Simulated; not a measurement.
NaAlO3:

```xyz
5
Lattice="3.7544 0.0000 0.0000 0.0000 3.7544 0.0000 0.0000 0.0000 3.7544" Properties=species:S:1:pos:R:3 pbc="T T T"
Al    1.8772    1.8772    1.8772
Na    0.0000    0.0000    0.0000
O     0.0000    1.8772    1.8772
O     1.8772    0.0000    1.8772
O     1.8772    1.8772    0.0000
```

The cell comes from a database or a generator and needn't be the stable form of this composition.

* Program: an electronic-structure code
* Task: relaxation of cell and atoms
* Functional: LDA
* Potentials or basis: built-in PAW
* Cutoff: 420 eV (not typed: the program's choice for these potentials)
* k mesh: 7 × 7 × 7
* Occupations: fermi-dirac, width 0.05 eV
* Spin: no spin polarisation

At the start: volume 10.58 Å³/atom.

Question: Where does the relaxation end?

Answer: It ends after 7 steps and the volume is 9.77 Å³/atom (-7.7 %); space group Pm-3m (No. 221, to 0.05 Å).

The path:
| step | energy change (eV) | largest force (eV/Å) | volume (Å³) |
| --- | --- | --- | --- |
| 1 | 0.0000 | 0.0000 | 52.92 |
| 2 | -0.1067 | 0.0000 | 51.04 |
| 3 | -0.1576 | 0.0000 | 48.83 |
| 4 | -0.1566 | 0.0000 | 49.05 |
| 5 | -0.1402 | 0.0000 | 49.05 |
| 6 | -0.1419 | 0.0000 | 48.86 |
| 7 | -0.1406 | 0.0000 | 48.86 |

Final structure:
```
CELL_PARAMETERS angstrom
3.65570 0.00000 0.00000
0.00000 3.65570 0.00000
0.00000 0.00000 3.65570
ATOMIC_POSITIONS crystal
Al 0.50000 0.50000 0.50000
Na 0.00000 0.00000 0.00000
O 0.00000 0.50000 0.50000
O 0.50000 0.00000 0.50000
O 0.50000 0.50000 0.00000
```

Caveat: the plane-wave basis is chosen anew once the cell has moved, so the energies of steps on either side of that aren't comparable; the pressure holds a Pulay correction of +1.0 GPa for the finite cutoff; the PAW data sets come from PBE, with cores solved anew for the run's functional, which leaves a small shift of forces and pressure.

Run time: the LDA cell relaxation behind this (5 atoms in its input) took 5.2 s of wall time on 2 threads of AMD EPYC 7R13 (Zen 3), with a peak memory of 0.35 GiB. The command was `dft run input.yaml --threads 2 --pin off --max-ram 5632MiB --backend cpu --events-out ev --progress --plain --runs-dir out`. The host was shared, and the program was a development build.
